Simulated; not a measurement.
**LiBe: a listed cell, distorted in several ways**

Aim: see how energy, forces, stress and gap of LiBe answer to random distortions, further strains and shifts, distortions that keep the symmetry, other functionals. Nothing is relaxed unless a step says so.

Program: an electronic-structure code. Level of theory: DFT PBE, scalar-relativistic, plane waves, PAW. These are calculated values, not measurements.

### Step 1. Starting point

The structure is monoclinic, space group P2_1/m (No. 11). Conventional cell: a = 2.296 Å, b = 3.613 Å, c = 5.528 Å, α = 90.00°, β = 94.17°, γ = 90.00°. Around Li (site symmetry m) lie 4 Li at 2.30 to 2.67 Å and 5 Be at 2.33 to 2.65 Å. Be (site symmetry m) is surrounded by 6 Be at 2.28 to 2.32 Å and 5 Li at 2.33 to 2.65 Å.

As a file:

```cif
data_structure
_symmetry_space_group_name_H-M 'P2_1/m'
_symmetry_Int_Tables_number 11
_cell_length_a 2.2960
_cell_length_b 3.6128
_cell_length_c 5.5281
_cell_angle_alpha 90.000
_cell_angle_beta 94.167
_cell_angle_gamma 90.000
_cell_volume 45.73
loop_
_atom_site_label
_atom_site_type_symbol
_atom_site_symmetry_multiplicity
_atom_site_Wyckoff_symbol
_atom_site_fract_x
_atom_site_fract_y
_atom_site_fract_z
_atom_site_occupancy
Li1 Li 2 e 0.73685 0.25000 0.15486 1
Be1 Be 2 e 0.75642 0.25000 0.57617 1
```

The structure comes from the Materials Project (structure only).

### Step 2. Functional and cell changed: LDA

What differs from the listed cell: strain xx, yy, zz, yz, xz, xy = -3.5, -3.5, -3.5, +0.0, +0.0, +0.0 %.

Input file input.yaml:

```yaml
crystal:
  lattice:
    - [2.2163383939, 0.0, 0.0]
    - [0.0, 3.4874458853, 0.0]
    - [-0.3878060738, 0.0, 5.3222617767]
  atoms:
    - { symbol: Li, position: [0.73684756, 0.25, 0.15485774] }
    - { symbol: Li, position: [0.26315244, 0.75, 0.84514226] }
    - { symbol: Be, position: [0.75641808, 0.25, 0.57617164] }
    - { symbol: Be, position: [0.24358192, 0.75, 0.42382836] }
basis:
  ecutwfc: 420
kpoints:
  mp_grid: { grid: [18, 12, 8] }
hamiltonian:
  xc: lda
scf:
  occupations: { method: gaussian, width: 0.1 }
output:
  forces: true
  stress: true
  eigenvalues: true
```

Command:

```bash
> dft run input.yaml --threads 1 --pin off --max-ram 1331MiB --backend cpu --events-out ev --progress --plain --runs-dir out
```

Output:

```text
Warning: RAYON_NUM_THREADS=1 ignored (pool sized by the plan → 1); use --threads N
Engine: dft, x86_64-unknown-linux-gnu
Pseudopotentials: kind: paw
Pseudopotential: Li, paw, valence charge 3, recommended cutoff 420 eV (normal), Li.paw
Pseudopotential: Be, paw, valence charge 2, recommended cutoff 420 eV (normal), Be.paw
Functional definition: SPW92
  exchange = slater_x
  correlation = pw_c
Crystal: 4 atoms, lattice volume = 41.138 Å³
Basis set: ecut = 420 eV, 799 PW (Γ)
Bands: 9, of which v1, the nominal top of the filled ones, is band 5 counted from 1 (4 counted from 0)
Symmetry: 4 space group operations
Space group: P21/m (ITA 11), of the structure as read, at distance tolerance 3.5e-5 Å
k-points: 518 of 1728
Non-local potential: Li, projectors of the file, l = 0: 3, l = 1: 2, l = 2: 1
Non-local potential: Be, projectors of the file, l = 0: 2, l = 1: 2, l = 2: 1
PAW form: soft (Blöchl's): semilocal exchange-correlation on the pseudo side does not see the compensation charge
PAW frozen core: Be, regenerated for the run's functional, and the local potential with it (the file was generated under x = pbe(κ = 0.804, μ = 0.2195149727645171), c = pbe(β = 0.06672455060314922))
PAW one-centre angular grid: Li, 110 points (default); XC on 64 Gauss nodes
PAW one-centre angular grid: Be, 110 points (default); XC on 64 Gauss nodes
Initial density: superposition of atomic densities (neutral atoms: chi_scale 0, normalization atom), corrected by the library's trained network
Initial wavefunctions: pseudopotential atomic-orbital guess
Functional: x = slater, c = lda
SCF iter   1: F=—  HF=-579.144156 eV  |F-HF|=—  |Δ(HF+E_count)|=         —  Δρ=5.50e-3  dr2=8.09e-3  ethr=1.77e-3  ⟨swp⟩=5.0  Hψ=32249  notcnv=0
preconditioner: auto → none  [metal: Δε(μ)=0.033 eV  Ē_g=7.352 eV  σ=0.100 eV  W_gap=0.18  n_scr=8 (ndim 8)  ℏωp=14.2 eV  f_vac=0.000  D(μ)=0.72/eV (n_scr^D=2)  sad-step TF]
SCF iter   2: F=—  HF=-579.135698 eV  |F-HF|=—  |Δ(HF+E_count)|=   8.46e-3  Δρ=2.96e-3  dr2=3.42e-3  ethr=8.09e-5  ⟨swp⟩=2.0  Hψ=10013  notcnv=0
SCF iter   3: F=—  HF=-579.133754 eV  |F-HF|=—  |Δ(HF+E_count)|=   1.94e-3  Δρ=5.91e-4  dr2=6.30e-4  ethr=3.42e-5  ⟨swp⟩=2.6  Hψ=6859  notcnv=0
SCF iter   4: F=—  HF=-579.133684 eV  |F-HF|=—  |Δ(HF+E_count)|=   7.01e-5  Δρ=3.86e-4  dr2=3.20e-4  ethr=6.30e-6  ⟨swp⟩=2.1  Hψ=5581  notcnv=0
SCF iter   5: F=—  HF=-579.133623 eV  |F-HF|=—  |Δ(HF+E_count)|=   6.07e-5  Δρ=1.63e-4  dr2=5.33e-5  ethr=3.20e-6  ⟨swp⟩=1.0  Hψ=4537  notcnv=0
SCF iter   6: F=—  HF=-579.133612 eV  |F-HF|=—  |Δ(HF+E_count)|=   1.13e-5  Δρ=3.52e-5  dr2=2.46e-6  ethr=5.33e-7  ⟨swp⟩=1.1  Hψ=4641  notcnv=0  defer=1
SCF iter   7: F=-579.133611 eV  HF=-579.133611 eV  |F-HF|=1.61e-8  |Δ(HF+E_count)|=   4.47e-7  Δρ=3.54e-6  dr2=2.10e-8  ethr=1.00e-9  ⟨swp⟩=3.6  Hψ=17135  notcnv=0
SCF 1 converged in 7 iterations: F = -579.133611 eV  dr2 = 2.10e-8
SCF converged after 7 iterations
Free energy (F): -579.133611 eV
Harris-Foulkes:  -579.133611 eV  (|F-HF|=1.61e-8)
Internal energy: -579.130035 eV  (E = F + TS)
E sigma→0 (E₀):  -579.131823 eV
Entropy (-TS):   -0.003577 eV (-0.894 meV/atom)
Fermi energy:    4.259097 eV
--- Per-component energies (eV) ---
  E_band       = -155.188323
  E_kinetic    = 86.381226
  E_local      = -230.513005  (includes V_loc(G=0)·N_el)
  E_nonlocal   = -55.891588
  E_hartree    = 69.942180
  E_xc         = -60.174715
  E_vxc        = -69.000942  (∫ρ·V_xc dr)
  E_paw        = -147.407461  (= ΣΔE_a)
  E_vpaw       = -26.048212  (= ΣTr[D̂ρ^β])
  E_aug_tail   = 0.000026  (compensation charges beyond the density's cutoff)
  E_ewald      = -241.527272
  E_core_change = 0.060574  (= ΣΔE_core)
  E_smearing   = -0.003577  (= −TS)
  E_closure    = 0.000000  (closes the sum)
  Σ components = -579.133611   (vs F -579.133611, Δ=0.00e0)
--- Forces (eV/Å), atoms counted from 1 ---
  atom   1  Li    -0.00096411    -0.00000000    -0.03057475
  atom   2  Li     0.00096411     0.00000000     0.03057475
  atom   3  Be     0.00474105     0.00000000     0.06398388
  atom   4  Be    -0.00474105    -0.00000000    -0.06398388
  max |Σ_I F_I| component: 8.67e-19 eV/Å
--- Stress (GPa, compression-positive) ---
        2.836773       0.000000       0.177618
        0.000000       3.752001      -0.000000
        0.177618      -0.000000       1.829482
  P = ⅓ Tr σ = 2.8061 GPa (28.061 kbar)
--- Band table (eV; the first three rows and the last of 518) ---
  k-point 0: bands = ["-40.7882", "-40.7192", "-3.3367", "1.2155", "2.1639", "3.5653", "9.3434", "10.3238", "10.6549"]
  k-point 1: bands = ["-40.7881", "-40.7192", "-3.3253", "0.8520", "2.6816", "3.5961", "9.1909", "9.4204", "11.1935"]
  k-point 2: bands = ["-40.7881", "-40.7193", "-3.2969", "0.3816", "3.6100", "3.6752", "8.5921", "8.6030", "10.6269"]
  k-point 517: bands = ["-40.5906", "-40.5906", "2.6740", "2.6740", "6.3573", "6.3573", "7.7339", "7.7339", "9.2604"]
```

Wall time 23 s (1 thread of an x86-64 CPU, shared host); peak memory 0.48 GiB.

### Step 3. A change within a subgroup

What differs from the listed cell: strain xx, yy, zz, yz, xz, xy = -0.5, +0.5, -2.7, +6.0, +0.2, -0.5 %; atoms moved by 0.06 Å root mean square, at most 0.07 Å.

Input file input.yaml:

```yaml
crystal:
  lattice:
    - [2.2838403868, -0.0122376062, 0.0048215709]
    - [-0.01925608, 3.629355608, 0.2167663788]
    - [-0.3880388994, 0.3329528472, 5.3654160548]
  atoms:
    - { symbol: Li, position: [0.7663266528, 0.2461663797, 0.1535972036] }
    - { symbol: Li, position: [0.2436687317, 0.7660762938, 0.8442353993] }
    - { symbol: Be, position: [0.7432398821, 0.2527568851, 0.5761045323] }
    - { symbol: Be, position: [0.2467687715, 0.7350004414, 0.426061051] }
basis:
  ecutwfc: 420
kpoints:
  mp_grid: { grid: [16, 10, 8] }
hamiltonian:
  xc: pbe
scf:
  occupations: { method: gaussian, width: 0.1 }
output:
  forces: true
  stress: true
  eigenvalues: true
  populations: true
```

Command:

```bash
> dft run input.yaml --threads 1 --pin off --max-ram 1331MiB --backend cpu --events-out ev --progress --plain --runs-dir out
```

Output:

```text
Warning: RAYON_NUM_THREADS=1 ignored (pool sized by the plan → 1); use --threads N
Engine: dft, x86_64-unknown-linux-gnu
Pseudopotentials: kind: paw
Pseudopotential: Li, paw, valence charge 3, recommended cutoff 420 eV (normal), Li.paw
Pseudopotential: Be, paw, valence charge 2, recommended cutoff 420 eV (normal), Be.paw
Functional definition: PBE
  parameter kappa = 0.804
  parameter beta = 0.06672455060314922
  exchange = pbe_x(kappa = kappa, mu = beta*pi^2/3)
  correlation = pbe_c(beta = beta)
Crystal: 4 atoms, lattice volume = 44.315 Å³
Basis set: ecut = 420 eV, 859 PW (Γ), exchange–correlation on 32×50×80 points (8 copies of the dense FFT grid, shifted against one another)
Bands: 9, of which v1, the nominal top of the filled ones, is band 5 counted from 1 (4 counted from 0)
Symmetry: 1 space group operations
Space group: P1 (ITA 1), of the structure as read, at distance tolerance 3.5e-5 Å
k-points: 644 of 1280 (time reversal used)
Non-local potential: Li, projectors of the file, l = 0: 3, l = 1: 2, l = 2: 1
Non-local potential: Be, projectors of the file, l = 0: 2, l = 1: 2, l = 2: 1
PAW form: soft (Blöchl's): semilocal exchange-correlation on the pseudo side does not see the compensation charge
PAW one-centre angular grid: Li, 110 points (default); XC on 64 Gauss nodes
PAW one-centre angular grid: Be, 110 points (default); XC on 64 Gauss nodes
Initial density: superposition of atomic densities (neutral atoms: chi_scale 0, normalization atom), corrected by the library's trained network
Initial wavefunctions: pseudopotential atomic-orbital guess
Functional: x = pbe(κ = 0.804, μ = 0.2195149727645171), c = pbe(β = 0.06672455060314922)
SCF iter   1: F=—  HF=-594.086361 eV  |F-HF|=—  |Δ(HF+E_count)|=         —  Δρ=2.23e-3  dr2=5.55e-3  ethr=1.77e-3  ⟨swp⟩=5.0  Hψ=39781  notcnv=0
preconditioner: auto → none  [metal: Δε(μ)=0.008 eV  Ē_g=7.032 eV  σ=0.100 eV  W_gap=0.05  n_scr=6 (ndim 8)  ℏωp=13.7 eV  f_vac=0.000  D(μ)=0.75/eV (n_scr^D=4)  sad-step TF]
SCF iter   2: F=—  HF=-594.085600 eV  |F-HF|=—  |Δ(HF+E_count)|=   7.61e-4  Δρ=1.41e-3  dr2=2.19e-3  ethr=5.55e-5  ⟨swp⟩=1.0  Hψ=10948  notcnv=0
SCF iter   3: F=—  HF=-594.085058 eV  |F-HF|=—  |Δ(HF+E_count)|=   5.42e-4  Δρ=1.98e-4  dr2=8.36e-5  ethr=2.19e-5  ⟨swp⟩=1.8  Hψ=6834  notcnv=0
SCF iter   4: F=—  HF=-594.084978 eV  |F-HF|=—  |Δ(HF+E_count)|=   7.98e-5  Δρ=6.86e-5  dr2=2.94e-6  ethr=8.36e-7  ⟨swp⟩=2.0  Hψ=6843  notcnv=0
SCF iter   5: F=—  HF=-594.084978 eV  |F-HF|=—  |Δ(HF+E_count)|=   4.42e-7  Δρ=1.89e-5  dr2=3.91e-7  ethr=2.94e-8  ⟨swp⟩=2.1  Hψ=7330  notcnv=0
SCF iter   6: F=—  HF=-594.084978 eV  |F-HF|=—  |Δ(HF+E_count)|=   3.36e-8  Δρ=8.18e-6  dr2=1.31e-7  ethr=1.00e-9  ⟨swp⟩=5.0  Hψ=21768  notcnv=0
SCF iter   7: F=-594.084978 eV  HF=-594.084978 eV  |F-HF|=2.03e-9  |Δ(HF+E_count)|=   2.79e-8  Δρ=2.09e-6  dr2=4.24e-9  ethr=1.00e-9  ⟨swp⟩=3.8  Hψ=15699  notcnv=0
SCF 1 converged in 7 iterations: F = -594.084978 eV  dr2 = 4.24e-9
SCF converged after 7 iterations
Free energy (F): -594.084978 eV
Harris-Foulkes:  -594.084978 eV  (|F-HF|=2.03e-9)
Internal energy: -594.081323 eV  (E = F + TS)
E sigma→0 (E₀):  -594.083150 eV
Entropy (-TS):   -0.003656 eV (-0.914 meV/atom)
Fermi energy:    4.017047 eV
--- Per-component energies (eV) ---
  E_band       = -161.559177
  E_kinetic    = 83.771873
  E_local      = -236.815321  (includes V_loc(G=0)·N_el)
  E_nonlocal   = -56.919390
  E_hartree    = 72.103043
  E_xc         = -59.741749
  E_vxc        = -67.637822  (∫ρ·V_xc dr)
  E_paw        = -161.227230  (= ΣΔE_a)
  E_vpaw       = -28.164726  (= ΣTr[D̂ρ^β])
  E_aug_tail   = 0.000034  (compensation charges beyond the density's cutoff)
  E_ewald      = -235.252583
  E_smearing   = -0.003656  (= −TS)
  E_closure    = -0.000000  (closes the sum)
  Σ components = -594.084978   (vs F -594.084978, Δ=0.00e0)
--- Forces (eV/Å), atoms counted from 1 ---
  atom   1  Li    -0.01051362     0.05835031    -0.07063344
  atom   2  Li     0.00029107    -0.24419966     0.18227487
  atom   3  Be     0.04621312    -0.18292919     0.05044112
  atom   4  Be    -0.03599388     0.36877844    -0.16209303
  max |Σ_I F_I| component: 1.05e-5 eV/Å
--- Stress (GPa, compression-positive) ---
        1.241690      -0.167651      -0.003965
       -0.167651       2.988672      -9.213079
       -0.003965      -9.213080       2.282861
  P = ⅓ Tr σ = 2.1711 GPa (21.711 kbar)
--- Band table (eV; the first three rows and the last of 644) ---
  k-point 0: bands = ["-42.0309", "-41.9736", "-3.4842", "1.1488", "2.0455", "3.2017", "7.9182", "9.0999", "10.3311"]
  k-point 1: bands = ["-42.0309", "-41.9736", "-3.4685", "0.7360", "2.6098", "3.2330", "7.7300", "8.8324", "10.7931"]
  k-point 2: bands = ["-42.0308", "-41.9737", "-3.4290", "0.2189", "3.2938", "3.5996", "7.3153", "8.3101", "10.5096"]
  k-point 643: bands = ["-41.9013", "-41.8728", "2.4188", "2.4875", "5.4696", "6.1338", "6.9389", "7.5240", "8.6015"]
--- Löwdin populations: 4 sites ---
  site symbol       q [e]
     0     Li      2.8886
     1     Li      2.8926
     2     Be      1.2602
     3     Be      1.2583
  spilling = 0.170040 (of n_electrons = 10.000000)
```

Run time: 96 s. Hardware: 1 thread of an x86-64 CPU, shared host; peak memory 0.63 GiB.

Site by site:

```tsv
atom	Löwdin electrons
Li1	2.89
Li2	2.89
Be3	1.26
Be4	1.26
```

The Löwdin counts miss 1.70 of the 10 electrons, which the atomic orbitals do not span, so they are no charges.

### Step 4. A change within the space group

What differs from the listed cell: strain xx, yy, zz, yz, xz, xy = -0.3, +1.6, +3.7, +0.0, +0.4, +0.0 %; atoms moved by 0.25 Å root mean square, at most 0.26 Å.

Input file input.yaml:

```yaml
crystal:
  lattice:
    - [2.2896951515, 0.0, 0.0100793792]
    - [0.0, 3.6701438149, 0.0]
    - [-0.3764373683, 0.0, 5.7133919893]
  atoms:
    - { symbol: Li, position: [0.755417136, 0.25, 0.1122695795] }
    - { symbol: Li, position: [0.244582864, 0.75, 0.8877304205] }
    - { symbol: Be, position: [0.6555383895, 0.25, 0.5936966309] }
    - { symbol: Be, position: [0.3444616105, 0.75, 0.4063033691] }
basis:
  ecutwfc: 420
kpoints:
  mp_grid: { grid: [18, 12, 8] }
hamiltonian:
  xc: pbe
scf:
  occupations: { method: gaussian, width: 0.1 }
output:
  forces: true
  stress: true
  eigenvalues: true
```

Command:

```bash
> dft run input.yaml --threads 1 --pin off --max-ram 1331MiB --backend cpu --events-out ev --progress --plain --runs-dir out
```

Output:

```text
Warning: RAYON_NUM_THREADS=1 ignored (pool sized by the plan → 1); use --threads N
Engine: dft, x86_64-unknown-linux-gnu
Pseudopotentials: kind: paw
Pseudopotential: Li, paw, valence charge 3, recommended cutoff 420 eV (normal), Li.paw
Pseudopotential: Be, paw, valence charge 2, recommended cutoff 420 eV (normal), Be.paw
Functional definition: PBE
  parameter kappa = 0.804
  parameter beta = 0.06672455060314922
  exchange = pbe_x(kappa = kappa, mu = beta*pi^2/3)
  correlation = pbe_c(beta = beta)
Crystal: 4 atoms, lattice volume = 48.026 Å³
Basis set: ecut = 420 eV, 933 PW (Γ), exchange–correlation on 32×50×80 points (8 copies of the dense FFT grid, shifted against one another)
Bands: 9, of which v1, the nominal top of the filled ones, is band 5 counted from 1 (4 counted from 0)
Symmetry: 4 space group operations
Space group: P21/m (ITA 11), of the structure as read, at distance tolerance 3.6e-5 Å
k-points: 518 of 1728
Non-local potential: Li, projectors of the file, l = 0: 3, l = 1: 2, l = 2: 1
Non-local potential: Be, projectors of the file, l = 0: 2, l = 1: 2, l = 2: 1
PAW form: soft (Blöchl's): semilocal exchange-correlation on the pseudo side does not see the compensation charge
PAW one-centre angular grid: Li, 110 points (default); XC on 64 Gauss nodes
PAW one-centre angular grid: Be, 110 points (default); XC on 64 Gauss nodes
Initial density: superposition of atomic densities (neutral atoms: chi_scale 0, normalization atom), corrected by the library's trained network
Initial wavefunctions: pseudopotential atomic-orbital guess
Functional: x = pbe(κ = 0.804, μ = 0.2195149727645171), c = pbe(β = 0.06672455060314922)
SCF iter   1: F=—  HF=-593.586384 eV  |F-HF|=—  |Δ(HF+E_count)|=         —  Δρ=2.64e-3  dr2=1.66e-2  ethr=1.77e-3  ⟨swp⟩=5.0  Hψ=32021  notcnv=0
preconditioner: auto → none  [metal: Δε(μ)=0.006 eV  Ē_g=6.425 eV  σ=0.100 eV  W_gap=0.03  n_scr=8 (ndim 8)  ℏωp=13.1 eV  f_vac=0.000  D(μ)=1.17/eV (n_scr^D=8)  sad-step TF]
SCF iter   2: F=—  HF=-593.584041 eV  |F-HF|=—  |Δ(HF+E_count)|=   2.34e-3  Δρ=1.51e-3  dr2=5.05e-3  ethr=1.66e-4  ⟨swp⟩=1.0  Hψ=8806  notcnv=0
SCF iter   3: F=—  HF=-593.583152 eV  |F-HF|=—  |Δ(HF+E_count)|=   8.88e-4  Δρ=1.11e-4  dr2=7.88e-6  ethr=5.05e-5  ⟨swp⟩=1.4  Hψ=4842  notcnv=0
SCF iter   4: F=—  HF=-593.583149 eV  |F-HF|=—  |Δ(HF+E_count)|=   2.92e-6  Δρ=1.78e-5  dr2=1.48e-7  ethr=7.88e-8  ⟨swp⟩=2.0  Hψ=5631  notcnv=0
iter 5 did not close the SCF: its close was put off for the readings that it lacked (scf_convergence_deferred on its scf_iter line)
SCF iter   5: F=-593.583149 eV  HF=-593.583149 eV  |F-HF|=2.93e-9  |Δ(HF+E_count)|=   1.70e-8  Δρ=1.75e-6  dr2=4.62e-9  ethr=1.48e-9  ⟨swp⟩=2.3  Hψ=5925  notcnv=0
SCF iter   6: F=-593.583149 eV  HF=-593.583149 eV  |F-HF|=8.91e-10  |Δ(HF+E_count)|=  4.16e-11  Δρ=6.23e-7  dr2=1.07e-9  ethr=4.62e-11  ⟨swp⟩=2.6  Hψ=15071  notcnv=0
the search or the solves at the SCF's close seem to have found levels that the self-consistency loop had missed (the run counts 1). By its estimate they hold under 1e-12 electrons; where the run keeps them, the occupations were computed again with them
SCF 1 converged in 6 iterations: F = -593.583149 eV  dr2 = 1.07e-9
SCF converged after 6 iterations
Free energy (F): -593.583149 eV
Harris-Foulkes:  -593.583149 eV  (|F-HF|=8.91e-10)
Internal energy: -593.577284 eV  (E = F + TS)
E sigma→0 (E₀):  -593.580217 eV
Entropy (-TS):   -0.005866 eV (-1.466 meV/atom)
Fermi energy:    3.575237 eV
--- Per-component energies (eV) ---
  E_band       = -165.626728
  E_kinetic    = 80.089326
  E_local      = -244.823541  (includes V_loc(G=0)·N_el)
  E_nonlocal   = -57.125012
  E_hartree    = 74.995687
  E_xc         = -58.264278
  E_vxc        = -65.712938  (∫ρ·V_xc dr)
  E_paw        = -161.063773  (= ΣΔE_a)
  E_vpaw       = -28.045799  (= ΣTr[D̂ρ^β])
  E_aug_tail   = 0.000024  (compensation charges beyond the density's cutoff)
  E_ewald      = -227.385716
  E_smearing   = -0.005866  (= −TS)
  E_closure    = 0.000000  (closes the sum)
  Σ components = -593.583149   (vs F -593.583149, Δ=0.00e0)
--- Forces (eV/Å), atoms counted from 1 ---
  atom   1  Li     0.12617781    -0.00000000     1.10688808
  atom   2  Li    -0.12617781     0.00000000    -1.10688808
  atom   3  Be     0.96441287     0.00000000    -0.10992696
  atom   4  Be    -0.96441287    -0.00000000     0.10992696
  max |Σ_I F_I| component: 0.00e0 eV/Å
--- Stress (GPa, compression-positive) ---
        3.127576      -0.000000       2.250424
       -0.000000       2.128457       0.000000
        2.250424       0.000000     -11.136626
  P = ⅓ Tr σ = -1.9602 GPa (-19.602 kbar)
--- Band table (eV; the first three rows and the last of 518) ---
  k-point 0: bands = ["-42.7286", "-42.6311", "-3.5763", "0.3340", "1.4364", "3.2987", "8.0489", "8.0804", "9.3740"]
  k-point 1: bands = ["-42.7286", "-42.6311", "-3.5609", "0.0245", "1.8878", "3.3361", "7.5658", "7.9590", "9.2651"]
  k-point 2: bands = ["-42.7286", "-42.6311", "-3.5219", "-0.4145", "2.7568", "3.4350", "6.8938", "7.3299", "8.7222"]
  k-point 517: bands = ["-42.5681", "-42.5681", "2.8829", "2.8829", "4.8581", "4.8581", "6.5482", "6.5482", "8.0577"]
```

Run time: 51 s. Hardware: 1 thread of an x86-64 CPU, shared host; peak memory 0.52 GiB.

(Continued in part 2 of 2.)
